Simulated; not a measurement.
# ZnBiO: from a guess to a relaxed structure, part 2 of 3

Aim: relax a trial structure of ZnBiO and see where it ends.

DFT PBE, scalar-relativistic, plane waves, PAW.

### Step 3. Coarse relaxation

File input.yaml:

```yaml
crystal:
  lattice:
    - [3.63800714, 0.0, 0.0]
    - [0.0, 3.67297117, 0.0]
    - [0.0, 0.0, 3.78616649]
  atoms:
    - { symbol: Zn, position: [0.5, 0.5, 0.5] }
    - { symbol: Bi, position: [0.0, 0.0, 0.0] }
    - { symbol: O, position: [0.5, 0.5, 0.0] }
basis:
  ecutwfc: 420
kpoints:
  mp_grid: { grid: [6, 6, 4] }
hamiltonian:
  xc: pbe
scf:
  occupations: { method: gaussian, width: 0.1 }
  lower_state_search: "off"
output:
  forces: true
  stress: true
  eigenvalues: true
relax:
  adjacent_minimum: "off"
  f_tol: 0.04
  max_steps: 70
  cell: { stress_tol: 0.4 }
```

On the command line:

```console
$ dft run input.yaml --threads 1 --pin off --max-ram 2560MiB --backend cpu --events-out ev --progress --plain --runs-dir out
```

Standard output:

```text
Warning: RAYON_NUM_THREADS=1 ignored (pool sized by the plan → 1); use --threads N
Engine: dft, x86_64-unknown-linux-gnu
Pseudopotentials: kind: paw
Pseudopotential: Zn, paw, valence charge 12, recommended cutoff 420 eV (normal), Zn.paw
Pseudopotential: Bi, paw, valence charge 15, recommended cutoff 420 eV (normal), Bi.paw
Pseudopotential: O, paw, valence charge 6, recommended cutoff 420 eV (normal), O.paw
Functional definition: PBE
  parameter kappa = 0.804
  parameter beta = 0.06672455060314922
  exchange = pbe_x(kappa = kappa, mu = beta*pi^2/3)
  correlation = pbe_c(beta = beta)
Crystal: 3 atoms, lattice volume = 50.592 Å³
Basis set: ecut = 420 eV, 977 PW (Γ), exchange–correlation on 50×50×54 points (8 copies of the dense FFT grid, shifted against one another)
Bands: 21, of which v1, the nominal top of the filled ones, is band 17 counted from 1 (16 counted from 0)
Symmetry: 8 space group operations
Space group: Pmmm (ITA 47), of the structure as read, at distance tolerance 3.7e-5 Å
k-points: 48 of 144
Non-local potential: Zn, projectors of the file, l = 0: 2, l = 1: 2, l = 2: 3, l = 3: 1
Non-local potential: Bi, projectors of the file, l = 0: 2, l = 1: 2, l = 2: 2, l = 3: 2
Non-local potential: O, projectors of the file, l = 0: 2, l = 1: 2, l = 2: 1
PAW form: soft (Blöchl's): semilocal exchange-correlation on the pseudo side does not see the compensation charge
PAW one-centre angular grid: Zn, 590 points (default); XC on 64 Gauss nodes
PAW one-centre angular grid: Bi, 590 points (default); XC on 64 Gauss nodes
PAW one-centre angular grid: O, 110 points (default); XC on 64 Gauss nodes
Initial density: superposition of atomic densities (neutral atoms: chi_scale 0, normalization atom), corrected by the library's trained network
Initial wavefunctions: pseudopotential atomic-orbital guess
Functional: x = pbe(κ = 0.804, μ = 0.2195149727645171), c = pbe(β = 0.06672455060314922)
SCF iter   1: F=—  HF=-16281.200755 eV  |F-HF|=—  |Δ(HF+E_count)|=         —  Δρ=4.93e-3  dr2=9.08e-3  ethr=1.77e-3  ⟨swp⟩=5.7  Hψ=4905  notcnv=0
preconditioner: auto → Resta (q_TF=auto, 2.541 Å⁻¹)  ε∞=4.5  [insulator: Δε(μ)=0.255 eV  Ē_g=16.054 eV  σ=0.100 eV  W_gap=0.76  n_scr=18 (ndim 8)  ℏωp=30.0 eV  f_vac=0.000  D(μ)=0.33/eV (n_scr^D=0)  ε∞_Penn≈4.5]
SCF iter   2: F=—  HF=-16281.198659 eV  |F-HF|=—  |Δ(HF+E_count)|=   2.10e-3  Δρ=2.21e-3  dr2=1.90e-3  ethr=2.75e-5  ⟨swp⟩=2.1  Hψ=2033  notcnv=0
SCF iter   3: F=—  HF=-16281.198625 eV  |F-HF|=—  |Δ(HF+E_count)|=   3.35e-5  Δρ=8.01e-4  dr2=2.79e-4  ethr=5.75e-6  ⟨swp⟩=2.1  Hψ=1421  notcnv=0
SCF iter   4: F=—  HF=-16281.198551 eV  |F-HF|=—  |Δ(HF+E_count)|=   7.45e-5  Δρ=3.27e-4  dr2=5.20e-5  ethr=8.46e-7  ⟨swp⟩=2.0  Hψ=1412  notcnv=0
SCF iter   5: F=—  HF=-16281.198524 eV  |F-HF|=—  |Δ(HF+E_count)|=   2.63e-5  Δρ=7.02e-5  dr2=2.16e-6  ethr=1.58e-7  ⟨swp⟩=2.0  Hψ=1475  notcnv=0
SCF iter   6: F=—  HF=-16281.198524 eV  |F-HF|=—  |Δ(HF+E_count)|=   3.99e-8  Δρ=2.83e-5  dr2=2.39e-7  ethr=6.54e-9  ⟨swp⟩=2.6  Hψ=1828  notcnv=0
SCF iter   7: F=-16281.198524 eV  HF=-16281.198524 eV  |F-HF|=2.35e-9  |Δ(HF+E_count)|=   8.37e-8  Δρ=3.95e-6  dr2=5.57e-9  ethr=3.03e-10  ⟨swp⟩=6.4  Hψ=4324  notcnv=0
SCF 1 converged in 7 iterations: F = -16281.198524 eV  dr2 = 5.57e-9
relax step   1: F+E_penalty+E_count = -16281.19852432 eV  Δ(F+E_penalty+E_count) = +0.000e0 eV  max|allowed force component| = 8.415e-30 eV/Å  Δτ_max = 0.0000 Å  P = +14.954 GPa  Ω = 50.592 Å³  (7 SCF iters, dr2 threshold 1.00e-7 eV, accepted)
Crystal: 3 atoms, lattice volume = 56.664 Å³
Basis set: ecut = 420 eV, 1117 PW (Γ), exchange–correlation on 50×50×54 points (8 copies of the dense FFT grid, shifted against one another)
Initial density: handed on by an earlier stage of this run
Initial wavefunctions: those handed on with the density
iter 1 solved again at ethr=4.26e-5 eV; its pass at ethr=3.10e-3 eV (dr2=1.41e-2 eV) is discarded
SCF iter   1: F=—  HF=-16281.492343 eV  |F-HF|=—  |Δ(HF+E_count)|=         —  Δρ=5.23e-3  dr2=1.39e-2  ethr=4.26e-5  ⟨swp⟩=1.6  Hψ=6911  notcnv=0
preconditioner: auto → Resta (q_TF=auto, 2.493 Å⁻¹)  ε∞=4.3  [insulator: Δε(μ)=0.276 eV  Ē_g=15.488 eV  σ=0.100 eV  W_gap=0.63  n_scr=18 (ndim 8)  ℏωp=28.3 eV  f_vac=0.000  D(μ)=0.61/eV (n_scr^D=0)  ε∞_Penn≈4.3]
SCF iter   2: F=—  HF=-16281.489270 eV  |F-HF|=—  |Δ(HF+E_count)|=   3.07e-3  Δρ=2.63e-3  dr2=4.52e-3  ethr=4.23e-5  ⟨swp⟩=2.0  Hψ=1536  notcnv=0
SCF iter   3: F=—  HF=-16281.488341 eV  |F-HF|=—  |Δ(HF+E_count)|=   9.29e-4  Δρ=1.11e-3  dr2=6.48e-4  ethr=1.37e-5  ⟨swp⟩=2.0  Hψ=1480  notcnv=0
SCF iter   4: F=—  HF=-16281.488071 eV  |F-HF|=—  |Δ(HF+E_count)|=   2.70e-4  Δρ=3.34e-4  dr2=7.01e-5  ethr=1.96e-6  ⟨swp⟩=2.0  Hψ=1489  notcnv=0
SCF iter   5: F=—  HF=-16281.487952 eV  |F-HF|=—  |Δ(HF+E_count)|=   1.19e-4  Δρ=8.47e-5  dr2=3.47e-6  ethr=2.13e-7  ⟨swp⟩=2.2  Hψ=1621  notcnv=0
SCF iter   6: F=-16281.487954 eV  HF=-16281.487954 eV  |F-HF|=3.22e-8  |Δ(HF+E_count)|=   1.82e-6  Δρ=1.12e-5  dr2=4.94e-8  ethr=9.09e-10  ⟨swp⟩=5.5  Hψ=5985  notcnv=0
SCF 2 converged in 6 iterations: F = -16281.487954 eV  dr2 = 4.94e-8
relax step   2: F+E_penalty+E_count = -16281.48795397 eV  Δ(F+E_penalty+E_count) = -2.894e-1 eV  max|allowed force component| = 5.259e-31 eV/Å  Δτ_max = 0.0000 Å  P = +3.065 GPa  Ω = 56.664 Å³  energy of the carried Pulay correction = -1.079e-2 eV  (6 SCF iters, dr2 threshold 3.00e-7 eV, accepted)
Crystal: 3 atoms, lattice volume = 58.288 Å³
Basis set: ecut = 420 eV, 1157 PW (Γ), exchange–correlation on 50×50×54 points (8 copies of the dense FFT grid, shifted against one another)
iter 1 solved again at ethr=2.18e-6 eV; its pass at ethr=3.10e-3 eV (dr2=7.20e-4 eV) is discarded
SCF iter   1: F=—  HF=-16281.502327 eV  |F-HF|=—  |Δ(HF+E_count)|=         —  Δρ=1.15e-3  dr2=5.85e-4  ethr=2.18e-6  ⟨swp⟩=2.7  Hψ=6787  notcnv=0
preconditioner: auto → Resta (q_TF=auto, 2.481 Å⁻¹)  ε∞=4.3  [insulator: Δε(μ)=0.233 eV  Ē_g=15.380 eV  σ=0.100 eV  W_gap=0.62  n_scr=18 (ndim 8)  ℏωp=27.9 eV  f_vac=0.000  D(μ)=0.61/eV (n_scr^D=0)  ε∞_Penn≈4.3]
SCF iter   2: F=—  HF=-16281.502176 eV  |F-HF|=—  |Δ(HF+E_count)|=   1.51e-4  Δρ=5.79e-4  dr2=1.89e-4  ethr=1.77e-6  ⟨swp⟩=2.5  Hψ=1701  notcnv=0
SCF iter   3: F=—  HF=-16281.502036 eV  |F-HF|=—  |Δ(HF+E_count)|=   1.40e-4  Δρ=2.28e-4  dr2=3.18e-5  ethr=5.72e-7  ⟨swp⟩=2.0  Hψ=1496  notcnv=0
SCF iter   4: F=—  HF=-16281.502024 eV  |F-HF|=—  |Δ(HF+E_count)|=   1.26e-5  Δρ=7.31e-5  dr2=3.61e-6  ethr=9.63e-8  ⟨swp⟩=2.3  Hψ=1651  notcnv=0
iter 5 did not close the SCF: its close was put off for the readings that it lacked (scf_convergence_deferred on its scf_iter line)
SCF iter   5: F=-16281.502024 eV  HF=-16281.502024 eV  |F-HF|=5.30e-8  |Δ(HF+E_count)|=   1.82e-7  Δρ=2.06e-5  dr2=1.64e-7  ethr=1.09e-8  ⟨swp⟩=2.1  Hψ=1648  notcnv=0
SCF iter   6: F=-16281.502024 eV  HF=-16281.502024 eV  |F-HF|=1.45e-9  |Δ(HF+E_count)|=   8.33e-8  Δρ=3.16e-6  dr2=4.90e-9  ethr=4.98e-10  ⟨swp⟩=3.5  Hψ=4471  notcnv=0
SCF 3 converged in 6 iterations: F = -16281.502024 eV  dr2 = 4.90e-9
relax step   3: F+E_penalty+E_count = -16281.50202373 eV  Δ(F+E_penalty+E_count) = -1.407e-2 eV  max|allowed force component| = 8.152e-30 eV/Å  Δτ_max = 0.0000 Å  P = +0.602 GPa  Ω = 58.288 Å³  energy of the carried Pulay correction = -1.347e-2 eV  (6 SCF iters, dr2 threshold 3.00e-7 eV, accepted)
Crystal: 3 atoms, lattice volume = 58.588 Å³
Basis set: ecut = 420 eV, 1165 PW (Γ), exchange–correlation on 50×50×54 points (8 copies of the dense FFT grid, shifted against one another)
iter 1 solved again at ethr=7.30e-7 eV; its pass at ethr=3.10e-3 eV (dr2=2.41e-4 eV) is discarded
SCF iter   1: F=—  HF=-16281.503383 eV  |F-HF|=—  |Δ(HF+E_count)|=         —  Δρ=5.13e-4  dr2=1.77e-4  ethr=7.30e-7  ⟨swp⟩=3.3  Hψ=6120  notcnv=0
preconditioner: auto → Resta (q_TF=auto, 2.479 Å⁻¹)  ε∞=4.3  [insulator: Δε(μ)=0.233 eV  Ē_g=15.359 eV  σ=0.100 eV  W_gap=0.62  n_scr=18 (ndim 8)  ℏωp=27.9 eV  f_vac=0.000  D(μ)=0.61/eV (n_scr^D=0)  ε∞_Penn≈4.3]
SCF iter   2: F=—  HF=-16281.503228 eV  |F-HF|=—  |Δ(HF+E_count)|=   1.55e-4  Δρ=2.04e-4  dr2=3.95e-5  ethr=5.35e-7  ⟨swp⟩=2.3  Hψ=1523  notcnv=0
SCF iter   3: F=—  HF=-16281.503216 eV  |F-HF|=—  |Δ(HF+E_count)|=   1.22e-5  Δρ=9.24e-5  dr2=5.78e-6  ethr=1.20e-7  ⟨swp⟩=2.1  Hψ=1470  notcnv=0
SCF iter   4: F=—  HF=-16281.503214 eV  |F-HF|=—  |Δ(HF+E_count)|=   1.92e-6  Δρ=3.25e-5  dr2=7.13e-7  ethr=1.75e-8  ⟨swp⟩=2.1  Hψ=1518  notcnv=0
iter 5 did not close the SCF: its close was put off for the readings that it lacked (scf_convergence_deferred on its scf_iter line)
SCF iter   5: F=-16281.503214 eV  HF=-16281.503214 eV  |F-HF|=1.19e-8  |Δ(HF+E_count)|=   1.13e-7  Δρ=8.51e-6  dr2=4.17e-8  ethr=2.16e-9  ⟨swp⟩=2.2  Hψ=1527  notcnv=0
SCF iter   6: F=-16281.503214 eV  HF=-16281.503214 eV  |F-HF|=3.60e-10  |Δ(HF+E_count)|=   2.07e-9  Δρ=1.10e-6  dr2=4.86e-10  ethr=1.26e-10  ⟨swp⟩=2.9  Hψ=4127  notcnv=0
SCF 4 converged in 6 iterations: F = -16281.503214 eV  dr2 = 4.86e-10
relax step   4: F+E_penalty+E_count = -16281.50321362 eV  Δ(F+E_penalty+E_count) = -1.190e-3 eV  max|allowed force component| = 4.207e-30 eV/Å  Δτ_max = 0.0000 Å  P = +0.025 GPa  Ω = 58.588 Å³  energy of the carried Pulay correction = -1.397e-2 eV  (6 SCF iters, dr2 threshold 3.00e-7 eV, accepted)
Basis set: ecut = 420 eV, 1165 PW (Γ), exchange–correlation on 54×54×54 points (8 copies of the dense FFT grid, shifted against one another)
Initial wavefunctions: pseudopotential atomic-orbital guess (no wavefunctions were taken with the density)
iter 1 solved again at ethr=6.50e-7 eV; its pass at ethr=3.10e-3 eV (dr2=2.14e-4 eV) is discarded
SCF iter   1: F=—  HF=-16281.525916 eV  |F-HF|=—  |Δ(HF+E_count)|=         —  Δρ=1.69e-3  dr2=1.96e-4  ethr=6.50e-7  ⟨swp⟩=2.1  Hψ=7190  notcnv=0
preconditioner: auto → Resta (q_TF=auto, 2.479 Å⁻¹)  ε∞=4.3  [insulator: Δε(μ)=0.234 eV  Ē_g=15.360 eV  σ=0.100 eV  W_gap=0.62  n_scr=18 (ndim 8)  ℏωp=27.9 eV  f_vac=0.000  D(μ)=0.61/eV (n_scr^D=0)  ε∞_Penn≈4.3]
SCF iter   2: F=—  HF=-16281.530314 eV  |F-HF|=—  |Δ(HF+E_count)|=   4.40e-3  Δρ=8.23e-4  dr2=3.69e-5  ethr=5.94e-7  ⟨swp⟩=2.0  Hψ=1549  notcnv=0
SCF iter   3: F=—  HF=-16281.531778 eV  |F-HF|=—  |Δ(HF+E_count)|=   1.46e-3  Δρ=1.62e-4  dr2=2.61e-6  ethr=1.12e-7  ⟨swp⟩=2.0  Hψ=1550  notcnv=0
SCF iter   4: F=—  HF=-16281.531832 eV  |F-HF|=—  |Δ(HF+E_count)|=   5.34e-5  Δρ=6.09e-5  dr2=7.12e-7  ethr=7.90e-9  ⟨swp⟩=2.0  Hψ=1446  notcnv=0
SCF iter   5: F=—  HF=-16281.531835 eV  |F-HF|=—  |Δ(HF+E_count)|=   3.48e-6  Δρ=1.52e-5  dr2=3.98e-8  ethr=2.16e-9  ⟨swp⟩=2.0  Hψ=1355  notcnv=0
SCF iter   6: F=-16281.531835 eV  HF=-16281.531835 eV  |F-HF|=4.85e-9  |Δ(HF+E_count)|=   1.97e-7  Δρ=2.18e-6  dr2=7.40e-10  ethr=5.82e-12  ⟨swp⟩=3.6  Hψ=4402  notcnv=0
SCF 5 converged in 6 iterations: F = -16281.531835 eV  dr2 = 7.40e-10
relax step   5: F+E_penalty+E_count = -16281.53183544 eV  Δ(F+E_penalty+E_count) = -2.862e-2 eV  max|allowed force component| = 4.207e-30 eV/Å  Δτ_max = 0.0000 Å  P = +0.676 GPa  Ω = 58.588 Å³  stress off target by 8.47e-1 GPa  SCF on the basis re-selected at this cell (its energy is not comparable with the rows above)  (6 SCF iters)
basis re-selected at this cell: Δ(F+E_penalty+E_count) = -2.862e-2 eV, ΔP = +0.652 GPa vs the last step (what re-selecting the basis moved, of the pressure what is left beyond the Pulay correction that the steps carried, after the strain that the cell walked since its last selection, with what the two solves' SCF thresholds leave and, on support functions, any second-order correction that the steps lacked; it is no measure of the basis error at this ecutwfc). The dense FFT grid was sized anew with the basis: this SCF ran on 27×27×27 points, the steps before it on 25×25×27, so part of this shift can come from that change (see relax.cell in the input reference). This SCF's stress stands 8.47e-1 GPa from its target on what of the cell is left free (relax.cell.stress_tol is 4.00e-1 GPa) and its largest allowed force component is 4.21e-30 eV/Å (relax.f_tol is 4.00e-2 eV/Å): not within both, so this SCF does not close the relaxation
Crystal: 3 atoms, lattice volume = 59.091 Å³
Basis set: ecut = 420 eV, 1189 PW (Γ), exchange–correlation on 54×54×54 points (8 copies of the dense FFT grid, shifted against one another)
iter 1 solved again at ethr=2.64e-7 eV; its pass at ethr=3.10e-3 eV (dr2=8.70e-5 eV) is discarded
SCF iter   1: F=—  HF=-16281.532050 eV  |F-HF|=—  |Δ(HF+E_count)|=         —  Δρ=3.14e-4  dr2=5.20e-5  ethr=2.64e-7  ⟨swp⟩=3.0  Hψ=5681  notcnv=0
preconditioner: auto → Resta (q_TF=auto, 2.476 Å⁻¹)  ε∞=4.3  [insulator: Δε(μ)=0.232 eV  Ē_g=15.320 eV  σ=0.100 eV  W_gap=0.62  n_scr=18 (ndim 8)  ℏωp=27.7 eV  f_vac=0.000  D(μ)=0.61/eV (n_scr^D=0)  ε∞_Penn≈4.3]
SCF iter   2: F=—  HF=-16281.532054 eV  |F-HF|=—  |Δ(HF+E_count)|=   3.84e-6  Δρ=1.68e-4  dr2=1.86e-5  ethr=1.58e-7  ⟨swp⟩=2.3  Hψ=1580  notcnv=0
SCF iter   3: F=—  HF=-16281.532051 eV  |F-HF|=—  |Δ(HF+E_count)|=   3.47e-6  Δρ=9.90e-5  dr2=4.17e-6  ethr=5.64e-8  ⟨swp⟩=2.0  Hψ=1501  notcnv=0
SCF iter   4: F=—  HF=-16281.532048 eV  |F-HF|=—  |Δ(HF+E_count)|=   2.46e-6  Δρ=2.65e-5  dr2=4.65e-7  ethr=1.26e-8  ⟨swp⟩=2.0  Hψ=1434  notcnv=0
iter 5 did not close the SCF: its close was put off for the readings that it lacked (scf_convergence_deferred on its scf_iter line)
SCF iter   5: F=-16281.532048 eV  HF=-16281.532048 eV  |F-HF|=4.31e-9  |Δ(HF+E_count)|=   3.27e-8  Δρ=5.33e-6  dr2=1.43e-8  ethr=1.41e-9  ⟨swp⟩=2.0  Hψ=1501  notcnv=0
SCF iter   6: F=-16281.532048 eV  HF=-16281.532048 eV  |F-HF|=3.64e-12  |Δ(HF+E_count)|=   6.87e-9  Δρ=1.69e-6  dr2=1.27e-9  ethr=4.33e-11  ⟨swp⟩=1.9  Hψ=3080  notcnv=0
SCF 6 converged in 6 iterations: F = -16281.532048 eV  dr2 = 1.27e-9
relax step   6: F+E_penalty+E_count = -16281.53204808 eV  Δ(F+E_penalty+E_count) = -2.126e-4 eV  max|allowed force component| = 5.259e-30 eV/Å  Δτ_max = 0.0000 Å  P = +0.030 GPa  Ω = 59.091 Å³  energy of the carried Pulay correction = -8.775e-4 eV  (6 SCF iters, dr2 threshold 3.00e-7 eV, accepted)
iter 1 solved again at ethr=7.48e-8 eV; its pass at ethr=3.10e-3 eV (dr2=2.47e-5 eV) is discarded
SCF iter   1: F=—  HF=-16281.532798 eV  |F-HF|=—  |Δ(HF+E_count)|=         —  Δρ=1.93e-4  dr2=7.37e-7  ethr=7.48e-8  ⟨swp⟩=3.1  Hψ=8032  notcnv=0
preconditioner: auto → Resta (q_TF=auto, 2.476 Å⁻¹)  ε∞=4.3  [insulator: Δε(μ)=0.231 eV  Ē_g=15.322 eV  σ=0.100 eV  W_gap=0.62  n_scr=18 (ndim 8)  ℏωp=27.7 eV  f_vac=0.000  D(μ)=0.61/eV (n_scr^D=0)  ε∞_Penn≈4.3]
SCF iter   2: F=—  HF=-16281.532945 eV  |F-HF|=—  |Δ(HF+E_count)|=   1.47e-4  Δρ=9.72e-5  dr2=1.97e-7  ethr=2.23e-9  ⟨swp⟩=2.0  Hψ=1562  notcnv=0
SCF iter   3: F=—  HF=-16281.532988 eV  |F-HF|=—  |Δ(HF+E_count)|=   4.32e-5  Δρ=1.87e-5  dr2=1.04e-8  ethr=5.96e-10  ⟨swp⟩=2.0  Hψ=1428  notcnv=0
iter 4 did not close the SCF: its close was put off for the readings that it lacked (scf_convergence_deferred on its scf_iter line)
SCF iter   4: F=-16281.532990 eV  HF=-16281.532990 eV  |F-HF|=3.34e-8  |Δ(HF+E_count)|=   1.53e-6  Δρ=3.46e-6  dr2=1.49e-9  ethr=3.16e-11  ⟨swp⟩=2.0  Hψ=1523  notcnv=0
iter 5 did not close the SCF: its close was put off for the readings that it lacked (scf_convergence_deferred on its scf_iter line)
SCF iter   5: F=-16281.532990 eV  HF=-16281.532990 eV  |F-HF|=7.64e-11  |Δ(HF+E_count)|=   3.46e-8  Δρ=4.72e-7  dr2=4.58e-11  ethr=4.51e-12  ⟨swp⟩=2.0  Hψ=1343  notcnv=0
SCF iter   6: F=-16281.532990 eV  HF=-16281.532990 eV  |F-HF|=5.09e-11  |Δ(HF+E_count)|=  6.18e-11  Δρ=1.54e-7  dr2=5.47e-12  ethr=1.00e-12  ⟨swp⟩=2.2  Hψ=3154  notcnv=0
SCF 7 converged in 6 iterations: F = -16281.532990 eV  dr2 = 5.47e-12
relax step   7: F+E_penalty+E_count = -16281.53299001 eV  Δ(F+E_penalty+E_count) = -9.419e-4 eV  max|allowed force component| = 2.104e-30 eV/Å  Δτ_max = 0.0000 Å  P = +0.034 GPa  Ω = 59.091 Å³  stress off target by 5.35e-2 GPa  SCF on the basis re-selected at this cell (its energy is not comparable with the rows above)  (6 SCF iters)
basis re-selected at this cell: Δ(F+E_penalty+E_count) = -9.419e-4 eV, ΔP = +0.005 GPa vs the last step (what re-selecting the basis moved, of the pressure what is left beyond the Pulay correction that the steps carried, after the strain that the cell walked since its last selection, with what the two solves' SCF thresholds leave and, on support functions, any second-order correction that the steps lacked; it is no measure of the basis error at this ecutwfc). This SCF's stress stands 5.35e-2 GPa from its target on what of the cell is left free (relax.cell.stress_tol is 4.00e-1 GPa) and its largest allowed force component is 2.10e-30 eV/Å (relax.f_tol is 4.00e-2 eV/Å): within both
SCF converged after 6 iterations
Free energy (F): -16281.532990 eV
Harris-Foulkes:  -16281.532990 eV  (|F-HF|=5.09e-11)
Internal energy: -16281.529928 eV  (E = F + TS)
E sigma→0 (E₀):  -16281.531459 eV
Entropy (-TS):   -0.003062 eV (-1.021 meV/atom)
Fermi energy:    10.050061 eV
--- Per-component energies (eV) ---
  E_band       = -74.193115
  E_kinetic    = 604.297014
  E_local      = -3548.032378  (includes V_loc(G=0)·N_el)
  E_nonlocal   = 1224.550645
  E_hartree    = 1326.749336
  E_xc         = -361.105186
  E_vxc        = -288.641260  (∫ρ·V_xc dr)
  E_paw        = -12649.213264  (= ΣΔE_a)
  E_vpaw       = -719.867419  (= ΣTr[D̂ρ^β])
  E_aug_tail   = 0.001528  (compensation charges beyond the density's cutoff)
  E_ewald      = -2878.777624
  E_smearing   = -0.003062  (= −TS)
  E_closure    = -0.000000  (closes the sum)
  Σ components = -16281.532990   (vs F -16281.532990, Δ=0.00e0)
--- Forces (eV/Å), atoms counted from 1 ---
  atom   1  Zn     0.00000000     0.00000000     0.00000000
  atom   2  Bi    -0.00000000     0.00000000     0.00000000
  atom   3  O      0.00000000     0.00000000     0.00000000
  max |Σ_I F_I| component: 3.16e-30 eV/Å
--- Stress (GPa, compression-positive) ---
        0.053544       0.000000       0.000000
        0.000000       0.041646       0.000000
        0.000000       0.000000       0.008006
  P = ⅓ Tr σ = 0.0344 GPa (0.344 kbar)
--- Band table (eV; the first three rows and the last of 48) ---
  k-point 0: bands = ["-13.5282", "-13.4633", "-13.3993", "-13.3826", "-13.3807", "-9.4580", "-1.3938", "2.5336", "2.6290", "2.7247", "2.7264", "3.1682", "4.1738", "5.0058", "5.0629", "8.7601", "11.0673", "12.0339", "12.0923", "14.2993", "17.7224"]
  k-point 1: bands = ["-13.5273", "-13.4627", "-13.3887", "-13.3868", "-13.3782", "-9.3280", "-1.0447", "1.9368", "2.5020", "2.5089", "2.5381", "2.6294", "3.7196", "5.4652", "5.5133", "8.6809", "12.3858", "12.4474", "12.5135", "14.7868", "15.9894"]
  k-point 2: bands = ["-13.5265", "-13.4622", "-13.3949", "-13.3929", "-13.3571", "-9.1896", "-0.5697", "1.0442", "2.3266", "2.3362", "2.5427", "2.6298", "2.9862", "5.9045", "5.9451", "8.4113", "13.1604", "13.2048", "14.1440", "14.2833", "14.9896"]
  k-point 47: bands = ["-13.5469", "-13.4532", "-13.4084", "-13.4080", "-13.3070", "-8.8802", "-0.0991", "1.2057", "2.0481", "2.0484", "2.4791", "2.6790", "4.8151", "4.9572", "4.9683", "8.0554", "10.3747", "10.3954", "11.7094", "11.7955", "13.9090"]
--- Relaxed structure (5 steps of the walk, 5 accepted, 2 SCFs on fresh bases) ---
  F+E_penalty+E_count = -16281.53299001 eV   max|allowed force component| = 2.104e-30 eV/Å   (the final SCF, on the basis selected at the relaxed cell)
  cell:  # Å, volume = 59.0912 Å³
    - [3.8696936131608637, 0.0, 0.0]
    - [0.0, 3.9012415822333075, 0.0]
    - [0.0, 0.0, 3.914200675566398]
  atoms:
    - { symbol: Zn, position: [0.5, 0.5, 0.5] }
    - { symbol: Bi, position: [2.7572472348190208e-37, 0.0, 0.0] }
    - { symbol: O, position: [0.5, 0.5, 0.0] }
```

Run time: 19 s. Hardware: 1 thread of Intel Xeon at 2.60GHz (Ice Lake), shared host; peak memory 0.44 GiB.

Relaxation path:

| step | E - E(step 1) (eV/cell) | largest force component (eV/Å) | pressure (GPa) | volume (Å³) |
| --- | --- | --- | --- | --- |
| 1 | 0.0000 | 0.0000 | 14.95 | 50.59 |
| 2 | -0.2894 | 0.0000 | 3.06 | 56.66 |
| 3 | -0.3035 | 0.0000 | 0.60 | 58.29 |
| 4 | -0.3047 | 0.0000 | 0.02 | 58.59 |
| 5 | -0.3333 | 0.0000 | 0.68 | 58.59 |
| 6 | -0.3335 | 0.0000 | 0.03 | 59.09 |
| 7 | -0.3345 | 0.0000 | 0.03 | 59.09 |

Step 1 is the start. Steps 5, 7 each repeat the geometry before them on a plane-wave basis chosen anew, so the energy can jump there without any move.

|  | before | after | change |
| --- | --- | --- | --- |
| a (Å) | 3.638 | 3.870 | +6.4 % |
| b (Å) | 3.673 | 3.901 | +6.2 % |
| c (Å) | 3.786 | 3.914 | +3.4 % |
| volume (Å³/atom) | 16.86 | 19.70 | +16.8 % |
| shortest distance (Å) | 1.893 | 1.957 | +3.4 % |
| space group (0.01 Å) | Pmmm | Pmmm | same |

Forces and stress were held to the start's 8 operations: a distortion of lower symmetry was not tested.

(Continued in part 3 of 3.)
